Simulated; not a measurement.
# WO₂ (quintet): wave-function methods side by side, def2-SVP, part 2 of 2

Gaussian basis; def2-SVP, core rule «outside noble gas», up to 6 orbitals frozen. Earlier steps stand in the parts before.

### 7 CCSDT(Q) on UHF

The input, in.yaml:

```yaml
crystal:
  periodic: [false, false, false]
  atoms:
    - {symbol: W, position_ang: [0.000000, -0.139384, 0.000000]}
    - {symbol: O, position_ang: [0.000000, 0.800789, -1.419934]}
    - {symbol: O, position_ang: [0.000000, 0.800789, 1.419934]}
basis:
  gaussian: {orbitals: def2-SVP}
magnetization: {spin_polarized: true, initial_magnetization: 4}
correlation: {method: ccsdt_q, electrons: outside_noble_gas}
```

Command:

```bash
$ dft run in.yaml --threads 2 --pin off --events-out ev --progress --plain --max-ram 24576MiB --backend cuda --devices 0, --max-vram 18GiB
```

The program printed (excerpt; [...] marks lines left out):

```text
Functional definition: HF
  name "HF"
  cite "Fock, Z. Phys. 61, 126 (1930) doi:10.1007/BF01340294"
  parent pbe
[...]
1084 factors; integrals over basis functions are off by at most 8.8e-8 eV
[...]
mean field -5874.42272987 eV, -215.8810534961 hartree, gradient 3.0e-6 eV, S^2 6.031339; 31 other end points of the search recorded, 0 dependent functions left out
determinant -5874.42272987 eV, -215.8810534961 hartree, with singles and doubles -5887.55331484 eV, -216.3635935934 hartree
determinant -5874.37921831 eV, -215.8794544756 hartree, with singles and doubles -5887.83430449 eV, -216.3739197725 hartree
determinant -5874.13824315 eV, -215.8705988018 hartree, with singles and doubles -5886.76275471 eV, -216.3345410444 hartree
determinant -5873.81940119 eV, -215.8588815760 hartree, with singles and doubles -5886.66540678 eV, -216.3309635740 hartree
[...]
determinant -5871.06067319 eV, -215.7575001921 hartree, with singles and doubles -5884.52494117 eV, -216.2523029137 hartree
determinant -5874.42272987 eV, -215.8810534961 hartree, with singles and doubles -5887.68191959 eV, -216.3683197308 hartree
determinant -5874.37921831 eV, -215.8794544756 hartree, with singles and doubles -5887.83917528 eV, -216.3740987710 hartree
6 core orbitals not correlated: weight in the atoms' cores, before any rotation towards them, 0.967 or more for the frozen orbitals, at most 0.026 for the correlated occupied ones
reference -5874.37921831 eV, -215.8794544756 hartree; 11, 7 occupied and 43, 47 virtual orbitals, 1084 factors
second order -13.07281469 eV of doubles, -0.00000000 eV of singles
cycle   1  -12.32107954 eV  change    7.5e-1 eV  update   2.1e-1
[...]
cycle  26  -14.12920818 eV  change   -2.2e-6 eV  update   1.3e-6
perturbative correction -0.09400134 eV, -0.0034544855 hartree
Total energy: -5888.60242783 eV, -216.4021477848 hartree
```

Wall time 37 s (1 × H100 (card shared with other runs) with 2 threads of AMD EPYC 7R13, shared host); peak host memory 0.9 GiB.

From the report: ⟨S²⟩ of the determinant 6.116 (pure quintet: 6.00); correlation -14.2232 eV; T1 0.048; largest double amplitude 0.10.

### 8 CASSCF and MRCISD+Q, 14 electrons in 12 orbitals

The input, in.yaml:

```yaml
crystal:
  periodic: [false, false, false]
  atoms:
    - {symbol: W, position_ang: [0.000000, -0.139384, 0.000000]}
    - {symbol: O, position_ang: [0.000000, 0.800789, -1.419934]}
    - {symbol: O, position_ang: [0.000000, 0.800789, 1.419934]}
basis:
  gaussian: {orbitals: def2-SVP}
magnetization: {spin_polarized: false, initial_magnetization: 4}
correlation: {method: fic_mrcisd_q, electrons: outside_noble_gas, active_space: {window: {electrons: 14, orbitals: 12}, shells: [{species: O, l: p, shell: 2}, {species: W, l: s, shell: 6}, {species: W, l: d, shell: 5}]}}
```

The command is unchanged.

The program printed (excerpt; [...] marks lines left out):

```text
Functional definition: HF
  name "HF"
  cite "Fock, Z. Phys. 61, 126 (1930) doi:10.1007/BF01340294"
  parent pbe
[...]
1084 factors; integrals over basis functions are off by at most 8.8e-8 eV
[...]
mean field -5874.18847235 eV, -215.8724446909 hartree, gradient 2.8e-6 eV, S^2 6.000000; 14 other end points of the search recorded, 0 dependent functions left out
reference -5874.18847235 eV, -215.8724446909 hartree; 17, 13 occupied and 43, 47 virtual orbitals, 1084 factors
state -5877.98745027 eV, -216.0120545544 hartree
contracted CI cycle   1: correlation 0.00000000 eV, 0.0000000000 hartree, residual 3.29e1 eV
contracted CI cycle   2: correlation -8.81458966 eV, -0.3239301952 hartree, residual 5.27e0 eV
contracted CI cycle   3: correlation -9.10164650 eV, -0.3344793394 hartree, residual 1.27e0 eV
contracted CI cycle   4: correlation -9.12065147 eV, -0.3351777593 hartree, residual 3.81e-1 eV
contracted CI cycle   5: correlation -9.12234229 eV, -0.3352398957 hartree, residual 1.07e-1 eV
contracted CI cycle   6: correlation -9.12247764 eV, -0.3352448699 hartree, residual 3.40e-2 eV
contracted CI cycle   7: correlation -9.12249107 eV, -0.3352453634 hartree, residual 1.15e-2 eV
contracted CI cycle   8: correlation -9.12249273 eV, -0.3352454244 hartree, residual 4.10e-3 eV
contracted CI cycle   9: correlation -9.12249293 eV, -0.3352454318 hartree, residual 1.32e-3 eV
state -5877.98745027 eV, -216.0120545544 hartree; corrected -5887.98591536 eV, -216.3794913692 hartree
Total energy: -5887.98591536 eV, -216.3794913692 hartree
Checks for a lower state left out: starts, orbital_swaps
```

Wall time 52 s (1 × H100 (card shared with other runs) with 2 threads of AMD EPYC 7R13, shared host); peak host memory 1.2 GiB.

From the report: 87,168 determinants; active occupations 1.99, 1.99, 1.96, 1.95, 1.94, 1.02, 1.00, 1.00, 1.00, 0.06, 0.05, 0.04.

### 9 CASSCF and NEVPT2, 14 electrons in 12 orbitals

The input, in.yaml:

```yaml
crystal:
  periodic: [false, false, false]
  atoms:
    - {symbol: W, position_ang: [0.000000, -0.139384, 0.000000]}
    - {symbol: O, position_ang: [0.000000, 0.800789, -1.419934]}
    - {symbol: O, position_ang: [0.000000, 0.800789, 1.419934]}
basis:
  gaussian: {orbitals: def2-SVP}
magnetization: {spin_polarized: false, initial_magnetization: 4}
correlation: {method: sc_nevpt2, electrons: outside_noble_gas, active_space: {window: {electrons: 14, orbitals: 12}, shells: [{species: O, l: p, shell: 2}, {species: W, l: s, shell: 6}, {species: W, l: d, shell: 5}]}}
```

Launched as before.

The program printed (excerpt; [...] marks lines left out):

```text
Functional definition: HF
  name "HF"
  cite "Fock, Z. Phys. 61, 126 (1930) doi:10.1007/BF01340294"
  parent pbe
[...]
1084 factors; integrals over basis functions are off by at most 8.8e-8 eV
[...]
mean field -5874.18847235 eV, -215.8724446909 hartree, gradient 2.8e-6 eV, S^2 6.000000; 14 other end points of the search recorded, 0 dependent functions left out
reference -5874.18847235 eV, -215.8724446909 hartree; 17, 13 occupied and 43, 47 virtual orbitals, 1084 factors
state -5877.98745027 eV, -216.0120545544 hartree
state -5877.98745027 eV, -216.0120545544 hartree; corrected -5886.71337586 eV, -216.3327264053 hartree
Total energy: -5886.71337586 eV, -216.3327264053 hartree
Checks for a lower state left out: starts, orbital_swaps
```

It took 16 s on 1 × H100 (card shared with other runs) with 2 threads of AMD EPYC 7R13, shared host; peak host memory 0.78 GiB.

From the report: 87,168 determinants; active occupations 1.99, 1.99, 1.96, 1.95, 1.94, 1.02, 1.00, 1.00, 1.00, 0.06, 0.05, 0.04.

### 10 Natural occupations

Natural occupations of the CASSCF valence state about the gap (report; correlated orbitals 5 to 12): 1.938, 1.018, 1.003, 1.003, 1.000, 0.059, 0.045, 0.042. The count of effectively unpaired electrons, Σ n²(2 − n)², is 4.06; a single determinant of this spin has 4.

### 11 Misses and costs

No level here is safe as a reference; RCCSDT(Q) serves as a yardstick only. Rows without a time come out of other runs: HF, MP2 and CCSD of CCSD(T), CCSDT of CCSDT(Q), CASSCF and MRCISD of the multireference runs.

Differences are taken before rounding.

```
          method  energy from the lowest RHF (kcal/mol)  from RCCSDT(Q) (kcal/mol)        time
             UHF                                  -5.40                    +324.80       4.7 s
            RMP2                                -324.44                      +5.76            
            UMP2                                -305.86                     +24.33            
           RCCSD                                -311.60                     +18.60            
           UCCSD                                -314.79                     +15.41            
        RCCSD(T)                                -327.90                      +2.30        46 s
        UCCSD(T)                                -329.03                      +1.17        51 s
          RCCSDT                                -328.51                      +1.69            
          UCCSDT                                -330.23                      -0.03            
       RCCSDT(Q)                                -330.20                          0  67 s (GPU)
       UCCSDT(Q)                                -332.40                      -2.20  37 s (GPU)
  CASSCF valence                                 -87.61                    +242.59            
  NEVPT2 valence                                -288.84                     +41.36  16 s (GPU)
  MRCISD valence                                -297.98                     +32.22            
MRCISD+Q valence                                -318.18                     +12.02  52 s (GPU)
```

Some runs used a GPU and others CPU threads alone; cost is compared among the CPU runs only.

Not comparable, so not listed: CISD (they don't share determinant, frozen orbitals or solution with the rows shown, or repeat one).

Left out of the table: RHF (another determinant or state than the rows shown).

The program flags RCCSD(T), RCCSDT(Q) as in doubt (see the logs), so the zero of the table is itself unsure.

### 12 Summary of results

What follows sums up all 2 parts.

| quantity | value |
| --- | --- |
| RCCSDT(Q) below the RHF energy | -14.3188 eV |
| RMP2 from RCCSDT(Q) | +5.76 kcal/mol |
| UMP2 from RCCSDT(Q) | +24.33 kcal/mol |
| RCCSD from RCCSDT(Q) | +18.60 kcal/mol |
| RCCSD(T) from RCCSDT(Q) | +2.30 kcal/mol |
| UCCSD(T) from RCCSDT(Q) | +1.17 kcal/mol |
| UCCSDT(Q) from RCCSDT(Q) | -2.20 kcal/mol |
| NEVPT2 valence from RCCSDT(Q) | +41.36 kcal/mol |
| MRCISD+Q valence from RCCSDT(Q) | +12.02 kcal/mol |
| T1 diagnostic | 0.041 |
| effectively unpaired electrons | 4.06 |

**Reading.** RCCSD(T) misses by +2.30 kcal/mol, 0.7 % of the correlation energy. CCSD(T) misses by +2.30 kcal/mol on the restricted determinant and by +1.17 kcal/mol on the unrestricted one; the two need not hold the same state or core. The occupations are near whole numbers, but T1 = 0.041 shows that the orbitals relax strongly. Coupled cluster took another determinant than the lowest Hartree-Fock one. Warnings: coupled cluster took another determinant than the lowest.
